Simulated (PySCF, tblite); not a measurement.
**C6H17BN−: infrared bands and NMR shifts**

Wanted: the infrared bands and NMR shifts of C6H17BN− (`CC[B-](N)(CC)CC`), by calculation.

Programs: tblite 0.8.0 and PySCF 2.14.0, with density-fitted response routines of our own. Each step states its level of theory. These are calculated values for one molecule in the gas phase, unless marked as measured. Atoms are numbered from 0 throughout.

**1. Starting geometry**

25 atoms, charge -1, multiplicity 1; geometry from: GFN2-xTB.

Bonds of the start (Å): C0–C1 1.53, C1–B2 1.66, B2–N3 1.56, B2–C4 1.65, C4–C5 1.53, B2–C6 1.68, C6–C7 1.53, C0–H8 1.10, C0–H9 1.09, C0–H10 1.09, C1–H11 1.09, C1–H12 1.10, N3–H13 1.02, N3–H14 1.02, C4–H15 1.10, C4–H16 1.10, C5–H17 1.09, C5–H18 1.10, C5–H19 1.09, C6–H20 1.10, C6–H21 1.10, C7–H22 1.10, C7–H23 1.09, C7–H24 1.09.

**2. Harmonic vibrations with GFN2-xTB**

The job: settings as JSON, then the geometry in Å.

```
{"job": {"kind": "ir", "xc": "GFN2-xTB", "basis": "xTB"}, "charge": -1, "multiplicity": 1}
C     -1.828989     1.719718    -0.204961
C     -1.348260     0.453251    -0.908125
B      0.043189    -0.221893    -0.312538
N      0.248830    -1.557826    -1.085050
C     -0.058323    -0.569297     1.302155
C     -1.212914    -1.497348     1.669836
C      1.304079     0.854988    -0.566047
C      2.708223     0.274328    -0.404384
H     -2.749945     2.117653    -0.649875
H     -1.068795     2.497562    -0.261543
H     -2.025400     1.520007     0.846885
H     -2.155934    -0.284143    -0.875808
H     -1.209220     0.694067    -1.970122
H      0.408036    -1.373984    -2.071355
H      1.077342    -2.039567    -0.749850
H     -0.146924     0.348661     1.895792
H      0.870292    -1.050723     1.634732
H     -1.166839    -2.390213     1.050700
H     -1.188781    -1.800091     2.724908
H     -2.168130    -1.009612     1.483420
H      1.213647     1.700871     0.125356
H      1.238141     1.280840    -1.576582
H      3.493724     1.024045    -0.565736
H      2.873765    -0.532458    -1.119825
H      2.838251    -0.134692     0.597154
```

**Question.** This job is followed by: GIAO PBE0/pcSseg-1 NMR shielding, non-relativistic, gas phase. What will the session give for the following? strongest single infrared mode (GFN2-xTB); zero-point energy (GFN2-xTB); ¹³C shifts against TMS (PBE0/pcSseg-1, means over atoms taken as alike); ¹H shifts against TMS (PBE0/pcSseg-1, means over atoms taken as alike); ¹¹B shifts against BF3·OEt2 (PBE0/pcSseg-1); ¹⁵N shifts against NH3 (PBE0/pcSseg-1).

The runs gave:

```
                                                               quantity                   value
                              strongest single infrared mode (GFN2-xTB)   2893 cm⁻¹, 211 km/mol
                                           zero-point energy (GFN2-xTB)          140.4 kcal/mol
¹³C shifts against TMS (PBE0/pcSseg-1, means over atoms taken as alike)          22.4, 13.9 ppm
 ¹H shifts against TMS (PBE0/pcSseg-1, means over atoms taken as alike)  0.80, -0.16, -1.77 ppm
                            ¹¹B shifts against BF3·OEt2 (PBE0/pcSseg-1)               -18.0 ppm
                                 ¹⁵N shifts against NH3 (PBE0/pcSseg-1)                25.5 ppm
                               measured, and computed on the same scale   B2 δ -13.5, -18.0 ppm
```

**Reading.** All 69 modes are real, so the xTB geometry is a minimum. The strongest single mode, at 2893 cm⁻¹, is spread over many atoms; the largest shares are those of H12, H8. GFN2-xTB is a fitted tight-binding method: band positions and strengths are rough. Its intensities can rank the bands wrongly. At PBE0/pcSseg-1: The largest span, 94 ppm, is at N3, where the paramagnetic term is -69 ppm. The one measured ¹¹B shift is missed by -4.5 ppm (computed less measured, unscaled). Vibration, temperature and solvent are missing from the calculation, and it holds one conformer, so part of the miss against the measured shifts is not the functional's.

**Sources of the measured values.**

From B. Wrackmeyer, Z. Naturforsch. B 2015, for a solution: ¹¹B shift of B2 against BF3.OEt2 -13.5 ppm.

Cost: one of the runs behind this, the PBE0/pcSseg-1 NMR shielding run (25 atoms in its input), needed 61 s (wall time) on one thread (processor not recorded).
